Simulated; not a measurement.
**A point defect in Si: Te on a Si site**

A defect calculation: Te on a Si site in Si, supercell of 32 sites, in the charges +2, +1, 0.

Computed with an electronic-structure code (DFT PBE, scalar-relativistic, plane waves, PAW, unless a step's input says otherwise).

## (1) The system as given

Symmetry: Fd-3m, No. 227, cubic system. The conventional cell has a = 5.444 Å, b = 5.444 Å, c = 5.444 Å, α = 90.00°, β = 90.00°, γ = 90.00°. Around Si (site symmetry -43m) lie 4 Si at 2.36 Å.

As a file:

```cif
data_structure
_symmetry_space_group_name_H-M 'P 1'
_symmetry_Int_Tables_number 1
_cell_length_a 3.8493
_cell_length_b 3.8493
_cell_length_c 3.8493
_cell_angle_alpha 60.000
_cell_angle_beta 60.000
_cell_angle_gamma 60.000
_cell_volume 40.33
loop_
_atom_site_label
_atom_site_type_symbol
_atom_site_fract_x
_atom_site_fract_y
_atom_site_fract_z
_atom_site_occupancy
Si1 Si 0.75000 0.75000 0.75000 1
Si2 Si 0.50000 0.50000 0.50000 1
```

Source of the structure: the Materials Project (structure only).

## (2) A first look at the start

Contents of input.yaml:

```yaml
crystal:
  lattice:
    - [0.0, 2.72185119, 2.72185119]
    - [2.72185119, 0.0, 2.72185119]
    - [2.72185119, 2.72185119, 0.0]
  atoms:
    - { symbol: Si, position: [0.75, 0.75, 0.75] }
    - { symbol: Si, position: [0.5, 0.5, 0.5] }
basis:
  ecutwfc: 420
kpoints:
  mp_grid: { grid: [6, 6, 6] }
hamiltonian:
  xc: pbe
scf:
  occupations: { method: gaussian, width: 0.1 }
output:
  forces: true
  stress: true
  eigenvalues: true
```

The run is started by

```
$ dft run input.yaml --threads 4 --pin off --max-ram 8192MiB --backend cpu --events-out ev --progress --plain --runs-dir out
```

The program printed, shortened:

```text
Warning: RAYON_NUM_THREADS=4 ignored (pool sized by the plan → 4); use --threads N
[...]
Pseudopotentials: kind: paw
Pseudopotential: Si, paw, valence charge 4, recommended cutoff 420 eV (normal), Si.paw
Functional definition: PBE
[...]
Crystal: 2 atoms, lattice volume = 40.330 Å³
Basis set: ecut = 420 eV, 749 PW (Γ), exchange–correlation on 54×54×54 points (8 copies of the dense FFT grid, shifted against one another)
Bands: 8, of which v1, the nominal top of the filled ones, is band 4 counted from 1 (3 counted from 0)
Symmetry: 48 space group operations
Space group: Fd-3m (ITA 227), of the structure as read, at distance tolerance 3.4e-5 Å
k-points: 16 of 216
[...]
SCF iter   6: F=-1271.594045 eV  HF=-1271.594045 eV  |F-HF|=9.09e-13  |Δ(HF+E_count)|=  8.16e-10  Δρ=7.72e-8  dr2=1.34e-12  ethr=3.87e-12  ⟨swp⟩=1.0  Hψ=384  notcnv=0
[...]
SCF converged after 6 iterations
Free energy (F): -1271.594045 eV
[...]
E sigma→0 (E₀):  -1271.594045 eV
Fermi energy:    6.515569 eV
[...]
--- Forces (eV/Å), atoms counted from 1 ---
  atom   1  Si     0.00000000    -0.00000000     0.00000000
  atom   2  Si     0.00000000    -0.00000000    -0.00000000
[...]
--- Stress (GPa, compression-positive) ---
        1.405458      -0.000000      -0.000000
       -0.000000       1.405458       0.000000
        0.000000      -0.000000       1.405458
  P = ⅓ Tr σ = 1.4055 GPa (14.055 kbar)
--- Band table (eV; the first three rows and the last of 16) ---
  k-point 0: bands = ["-5.7515", "6.1624", "6.1624", "6.1624", "8.7170", "8.7170", "8.7170", "9.4446"]
[...]
```

Wall time 0.49 s (4 threads of Intel Xeon at 2.70GHz, shared host); peak memory 0.29 GiB.

Read-out: pressure 1.4 GPa, largest force 0.00 eV/Å, gap on this mesh 0.72 eV. The gap decides the next run's mesh: 8×8×8 points and a smearing of 0.02 eV.

## (3) Relaxing cell and atoms

input.yaml, as its differences from that of step 2:

```diff
@@ -11,3 +11,3 @@
 kpoints:
-  mp_grid: { grid: [6, 6, 6] }
+  mp_grid: { grid: [8, 8, 8] }
 hamiltonian:
@@ -15,3 +15,3 @@
 scf:
-  occupations: { method: gaussian, width: 0.1 }
+  occupations: { method: gaussian, width: 0.02 }
 output:
@@ -20 +20,10 @@
   eigenvalues: true
+  write_density: true
+  write_potential: true
+  elf: true
+  volumetric_format: npy
+relax:
+  adjacent_minimum: "off"
+  f_tol: 0.005
+  max_steps: 80
+  cell: { stress_tol: 0.05 }
```

The run is started by

```
$ dft run input.yaml --threads 4 --pin off --max-ram 8192MiB --backend cpu --events-out ev --progress --plain --runs-dir out
```

The program printed:

```text
Warning: RAYON_NUM_THREADS=4 ignored (pool sized by the plan → 4); use --threads N
Engine: dft, x86_64-unknown-linux-gnu
[... 3 set-up lines as earlier in the session ...]
  parameter kappa = 0.804
  parameter beta = 0.06672455060314922
  exchange = pbe_x(kappa = kappa, mu = beta*pi^2/3)
  correlation = pbe_c(beta = beta)
Crystal: 2 atoms, lattice volume = 40.330 Å³
Basis set: ecut = 420 eV, 749 PW (Γ), exchange–correlation on 54×54×54 points (8 copies of the dense FFT grid, shifted against one another)
Bands: 8, of which v1, the nominal top of the filled ones, is band 4 counted from 1 (3 counted from 0)
[... 2 set-up lines as earlier in the session ...]
k-points: 29 of 512
Non-local potential: Si, projectors of the file, l = 0: 2, l = 1: 2, l = 2: 2
PAW form: soft (Blöchl's): semilocal exchange-correlation on the pseudo side does not see the compensation charge
PAW one-centre angular grid: Si, 110 points (default); XC on 64 Gauss nodes
Initial density: superposition of atomic densities (neutral atoms: chi_scale 0, normalization atom), corrected by the library's trained network
Initial wavefunctions: pseudopotential atomic-orbital guess
Functional: x = pbe(κ = 0.804, μ = 0.2195149727645171), c = pbe(β = 0.06672455060314922)
SCF iter   1: F=—  HF=-1271.613621 eV  |F-HF|=—  |Δ(HF+E_count)|=         —  Δρ=1.14e-3  dr2=2.88e-4  ethr=1.77e-3  ⟨swp⟩=6.2  Hψ=2108  notcnv=0
preconditioner: auto → none  [insulator: Δε(μ)=0.625 eV  Ē_g=9.448 eV  σ=0.020 eV  W_gap=1.00  n_scr=8 (ndim 8)  ℏωp=16.5 eV  f_vac=0.000  D(μ)=0.00/eV (n_scr^D=0)  ε∞_Penn≈4.1]
SCF iter   2: F=—  HF=-1271.613993 eV  |F-HF|=—  |Δ(HF+E_count)|=   3.71e-4  Δρ=4.77e-4  dr2=4.71e-5  ethr=3.60e-6  ⟨swp⟩=2.1  Hψ=603  notcnv=0
SCF iter   3: F=—  HF=-1271.614035 eV  |F-HF|=—  |Δ(HF+E_count)|=   4.24e-5  Δρ=9.18e-5  dr2=2.16e-6  ethr=5.89e-7  ⟨swp⟩=2.1  Hψ=349  notcnv=0
SCF iter   4: F=—  HF=-1271.614036 eV  |F-HF|=—  |Δ(HF+E_count)|=   1.30e-6  Δρ=1.99e-5  dr2=1.20e-7  ethr=2.70e-8  ⟨swp⟩=2.0  Hψ=348  notcnv=0
iter 5 did not close the SCF: its close was put off for the readings that it lacked (scf_convergence_deferred on its scf_iter line)
SCF iter   5: F=-1271.614036 eV  HF=-1271.614036 eV  |F-HF|=8.12e-10  |Δ(HF+E_count)|=   2.68e-8  Δρ=2.52e-6  dr2=1.16e-9  ethr=1.50e-9  ⟨swp⟩=2.0  Hψ=348  notcnv=0
SCF iter   6: F=-1271.614036 eV  HF=-1271.614036 eV  |F-HF|=3.41e-12  |Δ(HF+E_count)|=  7.71e-10  Δρ=3.09e-7  dr2=2.42e-11  ethr=1.45e-11  ⟨swp⟩=4.2  Hψ=1064  notcnv=0
SCF 1 converged in 6 iterations: F = -1271.614036 eV  dr2 = 2.42e-11
relax step   1: F+E_penalty+E_count = -1271.61403627 eV  Δ(F+E_penalty+E_count) = +0.000e0 eV  max|allowed force component| = 9.252e-18 eV/Å  Δτ_max = 0.0000 Å  P = +1.343 GPa  Ω = 40.330 Å³  (6 SCF iters, dr2 threshold 1.00e-7 eV, accepted)
[... 11 lines left out ...]
relax step   2: F+E_penalty+E_count = -1271.61628412 eV  Δ(F+E_penalty+E_count) = -2.248e-3 eV  max|allowed force component| = 4.857e-17 eV/Å  Δτ_max = 0.0000 Å  P = +0.318 GPa  Ω = 40.778 Å³  energy of the carried Pulay correction = -6.220e-5 eV  (4 SCF iters, dr2 threshold 2.00e-7 eV, accepted)
[... 7 lines left out ...]
relax step   3: F+E_penalty+E_count = -1271.61640766 eV  Δ(F+E_penalty+E_count) = -1.235e-4 eV  max|allowed force component| = 6.014e-17 eV/Å  Δτ_max = 0.0000 Å  P = +0.007 GPa  Ω = 40.919 Å³  energy of the carried Pulay correction = -8.164e-5 eV  (3 SCF iters, dr2 threshold 2.00e-7 eV, accepted)
[... 8 lines left out ...]
relax step   4: F+E_penalty+E_count = -1271.61649663 eV  Δ(F+E_penalty+E_count) = -8.897e-5 eV  max|allowed force component| = 3.007e-17 eV/Å  Δτ_max = 0.0000 Å  P = +0.012 GPa  Ω = 40.919 Å³  stress off target by 1.15e-2 GPa  SCF on the basis re-selected at this cell (its energy is not comparable with the rows above)  (4 SCF iters)
basis re-selected at this cell: Δ(F+E_penalty+E_count) = -8.897e-5 eV, ΔP = +0.004 GPa vs the last step (what re-selecting the basis moved, of the pressure what is left beyond the Pulay correction that the steps carried, after the strain that the cell walked since its last selection, with what the two solves' SCF thresholds leave and, on support functions, any second-order correction that the steps lacked; it is no measure of the basis error at this ecutwfc). This SCF's stress stands 1.15e-2 GPa from its target on what of the cell is left free (relax.cell.stress_tol is 5.00e-2 GPa) and its largest allowed force component is 3.01e-17 eV/Å (relax.f_tol is 5.00e-3 eV/Å): within both
SCF converged after 4 iterations
Free energy (F): -1271.616497 eV
Harris-Foulkes:  -1271.616497 eV  (|F-HF|=9.09e-12)
Internal energy: -1271.616497 eV  (E = F + TS)
E sigma→0 (E₀):  -1271.616497 eV
Fermi energy:    6.329239 eV
--- Per-component energies (eV) ---
  E_band       = 8.031160
  E_kinetic    = 80.156527
  E_local      = -56.161366  (includes V_loc(G=0)·N_el)
  E_nonlocal   = 51.743674
  E_hartree    = 15.187325
  E_xc         = -110.122673
  E_vxc        = -93.154806  (∫ρ·V_xc dr)
  E_paw        = -1025.533991  (= ΣΔE_a)
  E_vpaw       = -4.927528  (= ΣTr[D̂ρ^β])
  E_aug_tail   = 0.000013  (compensation charges beyond the density's cutoff)
  E_ewald      = -226.886004
  E_smearing   = -0.000000  (= −TS)
  E_closure    = 0.000000  (closes the sum)
  Σ components = -1271.616497   (vs F -1271.616497, Δ=0.00e0)
--- Forces (eV/Å), atoms counted from 1 ---
  atom   1  Si     0.00000000     0.00000000     0.00000000
  atom   2  Si    -0.00000000     0.00000000    -0.00000000
  max |Σ_I F_I| component: 1.85e-17 eV/Å
--- Stress (GPa, compression-positive) ---
        0.011542      -0.000000      -0.000000
       -0.000000       0.011542      -0.000000
       -0.000000       0.000000       0.011542
  P = ⅓ Tr σ = 0.0115 GPa (0.115 kbar)
--- Band table (eV; the first three rows and the last of 29) ---
  k-point 0: bands = ["-5.8086", "6.0052", "6.0052", "6.0052", "8.5564", "8.5564", "8.5564", "9.1216"]
  k-point 1: bands = ["-5.6083", "4.4126", "5.7223", "5.7223", "8.4404", "8.9720", "8.9720", "10.5251"]
  k-point 2: bands = ["-5.0242", "2.1175", "5.2593", "5.2593", "7.9566", "9.4903", "9.4903", "12.7442"]
  k-point 28: bands = ["-1.5884", "-1.5884", "2.2449", "2.2449", "10.2743", "10.2743", "10.9285", "10.9285"]
--- Relaxed structure (3 steps of the walk, 3 accepted, 1 SCFs on fresh bases) ---
  F+E_penalty+E_count = -1271.61649663 eV   max|allowed force component| = 3.007e-17 eV/Å   (the final SCF, on the basis selected at the relaxed cell)
  cell:  # Å, volume = 40.9189 Å³
    - [-1.681472770855545e-33, 2.735046877138093, 2.735046877138093]
    - [2.735046877138093, 2.5476860164477963e-35, 2.735046877138093]
    - [2.735046877138093, 2.735046877138093, 8.916901057567282e-34]
  atoms:
    - { symbol: Si, position: [0.7499999999999999, 0.7499999999999999, 0.7499999999999999] }
    - { symbol: Si, position: [0.5, 0.5, 0.5] }
```

It took 1.8 s on 4 threads of Intel Xeon at 2.70GHz, shared host; peak memory 0.33 GiB.

Relaxation path:

```csv
step,E - E(step 1) (eV/cell),largest force component (eV/Å),pressure (GPa),volume (Å³)
1,0.0000,0.0000,1.34,40.33
2,-0.0022,0.0000,0.32,40.78
3,-0.0024,0.0000,0.01,40.92
4,-0.0025,0.0000,0.01,40.92
```

Step 1 is the start. Step 4 repeats the geometry before it on a plane-wave basis chosen anew for that cell, so its energy need not be comparable with the rows above.

Lengths and angles in the start's conventional setting:

|  | before | after | change |
| --- | --- | --- | --- |
| a (Å) | 5.444 | 5.470 | +0.5 % |
| b (Å) | 5.444 | 5.470 | +0.5 % |
| c (Å) | 5.444 | 5.470 | +0.5 % |
| volume (Å³/atom) | 20.16 | 20.46 | +1.5 % |
| shortest distance (Å) | 2.357 | 2.369 | +0.5 % |
| space group (0.01 Å) | Fd-3m | Fd-3m | same |

Forces and stress were held to the start's 48 operations: a distortion of lower symmetry was not tested.

The maps below are laid out on this run's own conventional cell (a, b, c = 5.470, 5.470, 5.470 Å).

Density in a lattice plane of the grid's cell (edges 5.47 and 5.47 Å, at 0.000 of the third edge), which holds Si.

Ten even steps from ' ' (0.02 e/Å³) to '@' (0.39 e/Å³):
```
        ..::--**%%@@##==::==##@@%%**--::..      
        ..::--++%%@@@@%%##%%@@@@%%++--::..      
    ....::::--++##%%@@@@@@@@@@%%##++--::::....  
..::::::::----==++**************++==----::::::::
------------------------------------------------
********++==----::::::::..::::::::----==++******
@@@@@@%%##++--::::....      ....::::--++##%%@@@@
##%%@@@@%%++--::..              ..::--++%%@@@@%%
::==##@@%%**--::..              ..::--**%%@@##==
  ::++%%%%**--::..              ..::--**%%%%++::
::==##@@%%**--::..              ..::--**%%@@##==
##%%@@@@%%++--::..              ..::--++%%@@@@%%
@@@@@@%%##++--::::....      ....::::--++##%%@@@@
********++==----::::::::..::::::::----==++******
------------------------------------------------
..::::::::----==++**************++==----::::::::
    ....::::--++##%%@@@@@@@@@@%%##++--::::....  
        ..::--++%%@@@@%%##%%@@@@%%++--::..      
        ..::--**%%@@##==::==##@@%%**--::..      
        ..::--**%%%%++::  ::++%%%%**--::..      
```
Columns run along the first of these edges and rows up along the second, over one cell in 24 and 20 even steps from the bottom left corner. Atoms in the plane (fractional): Si at (0.00, 0.50), Si at (0.50, 0.00).

ELF in the same plane.

Values, 12 rows by 12 columns:
```
0.03 0.05 0.18 0.53 0.75 0.55 0.30 0.55 0.75 0.53 0.18 0.05
0.14 0.18 0.29 0.53 0.75 0.75 0.64 0.75 0.75 0.53 0.29 0.18
0.47 0.53 0.53 0.47 0.53 0.53 0.47 0.53 0.53 0.47 0.53 0.53
0.64 0.75 0.75 0.53 0.29 0.18 0.14 0.18 0.29 0.53 0.75 0.75
0.30 0.55 0.75 0.53 0.18 0.05 0.03 0.05 0.18 0.53 0.75 0.55
0.54 0.30 0.64 0.47 0.14 0.03 0.01 0.03 0.14 0.47 0.64 0.30
0.30 0.55 0.75 0.53 0.18 0.05 0.03 0.05 0.18 0.53 0.75 0.55
0.64 0.75 0.75 0.53 0.29 0.18 0.14 0.18 0.29 0.53 0.75 0.75
0.47 0.53 0.53 0.47 0.53 0.53 0.47 0.53 0.53 0.47 0.53 0.53
0.14 0.18 0.29 0.53 0.75 0.75 0.64 0.75 0.75 0.53 0.29 0.18
0.03 0.05 0.18 0.53 0.75 0.55 0.30 0.55 0.75 0.53 0.18 0.05
0.01 0.03 0.14 0.47 0.64 0.30 0.54 0.30 0.64 0.47 0.14 0.03
```
Columns run along the first of these edges and rows up along the second, over one cell in 12 and 12 even steps from the bottom left corner. Atoms in the plane (fractional): Si at (0.00, 0.50), Si at (0.50, 0.00).

Both are smooth fields of the valence electrons: close to the nuclei they are not physical.

Maxima of ELF outside the ion cores: 0.95 on the Si–Si line, 1.0 Å from Si.

## (4) Changed: preconditioner resta, n_extra_bands 2

Contents of input.yaml:

```yaml
crystal:
  lattice:
    - [0.0, 2.7350468771, 2.7350468771]
    - [2.7350468771, 0.0, 2.7350468771]
    - [2.7350468771, 2.7350468771, 0.0]
  atoms:
    - { symbol: Si, position: [0.75, 0.75, 0.75] }
    - { symbol: Si, position: [0.5, 0.5, 0.5] }
basis:
  ecutwfc: 420
kpoints:
  mp_grid: { grid: [8, 8, 8] }
hamiltonian:
  xc: pbe
scf:
  occupations: { method: gaussian, width: 0.02 }
  mixing: { preconditioner: resta }
  n_extra_bands: 2
output:
  forces: true
  eigenvalues: true
  stress: true
```

The run is started by

```
$ dft run input.yaml --threads 4 --pin off --max-ram 8192MiB --backend cpu --events-out ev --progress --plain --runs-dir out
```

The program printed, shortened:

```text
Warning: RAYON_NUM_THREADS=4 ignored (pool sized by the plan → 4); use --threads N
scf.n_extra_bands = 2 over 4 filled bands (N_el = 8.0): the run solves 6 bands
[...]
[... 3 set-up lines as earlier in the session ...]
[...]
Crystal: 2 atoms, lattice volume = 40.919 Å³
[...]
Fermi energy:    6.329235 eV
[...]
--- Forces (eV/Å), atoms counted from 1 ---
  atom   1  Si    -0.00000000     0.00000000     0.00000000
  atom   2  Si     0.00000000     0.00000000     0.00000000
[...]
--- Stress (GPa, compression-positive) ---
        0.011506       0.000000      -0.000000
       -0.000000       0.011506       0.000000
       -0.000000       0.000000       0.011506
  P = ⅓ Tr σ = 0.0115 GPa (0.115 kbar)
--- Band table (eV; the first three rows and the last of 29) ---
  k-point 0: bands = ["-5.8086", "6.0052", "6.0052", "6.0052", "8.5564", "8.5564"]
[...]
```

Run time: 0.54 s. Hardware: 4 threads of Intel Xeon at 2.70GHz, shared host; peak memory 0.3 GiB.

```csv
run,ending,energy change,pressure (GPa),gap (eV),force (eV/Å),cycles,time
step 3,converged,0,0.0,0.65,0.00,-,1.8 s
variant,converged,0.0 meV/atom,0.0,0.65,0.00,6,0.54 s
```

With the changed mixing and band count the energy agrees within 0.5 meV/atom.

## (5) The gap over the whole zone of the host

Contents of input.yaml:

```yaml
crystal:
  lattice:
    - [0.0, 2.7350468771, 2.7350468771]
    - [2.7350468771, 0.0, 2.7350468771]
    - [2.7350468771, 2.7350468771, 0.0]
  atoms:
    - { symbol: Si, position: [0.75, 0.75, 0.75] }
    - { symbol: Si, position: [0.5, 0.5, 0.5] }
basis:
  ecutwfc: 420
  xc_grid: 2
kpoints:
  mp_grid: { grid: [8, 8, 8] }
  band_path: { path: [VBM, CBM], npoints: 2 }
hamiltonian:
  xc: pbe
scf:
  occupations: { method: gaussian, width: 0.01 }
output:
  forces: true
  stress: true
  eigenvalues: true
```

The run is started by

```
$ dft run input.yaml --threads 4 --pin off --max-ram 8192MiB --backend cpu --events-out ev --progress --plain --runs-dir out
```

The program printed, shortened:

```text
Warning: RAYON_NUM_THREADS=4 ignored (pool sized by the plan → 4); use --threads N
[...]
[... 3 set-up lines as earlier in the session ...]
[...]
Crystal: 2 atoms, lattice volume = 40.919 Å³
Basis set: ecut = 420 eV, 821 PW (Γ), exchange–correlation on 54×54×54 points (8 copies of the dense FFT grid, shifted against one another)
[...]
--- Forces (eV/Å), atoms counted from 1 ---
  atom   1  Si    -0.00000000     0.00000000    -0.00000000
  atom   2  Si    -0.00000000     0.00000000     0.00000000
[...]
--- Stress (GPa, compression-positive) ---
        0.011548      -0.000000       0.000000
       -0.000000       0.011548      -0.000000
        0.000000      -0.000000       0.011548
  P = ⅓ Tr σ = 0.0115 GPa (0.115 kbar)
--- Band table (eV; the first three rows and the last of 29) ---
  k-point 0: bands = ["-5.8086", "6.0052", "6.0052", "6.0052", "8.5564", "8.5564", "8.5564", "9.1216"]
[...]
```

Wall time 1.9 s (4 threads of Intel Xeon at 2.70GHz, shared host); peak memory 0.3 GiB.

Valence top (0.000, 0.000, 0.000), conduction bottom (0.000, 0.419, 0.419) in fractional k; the gap is 0.608 eV.

[end of part 1 of 3]
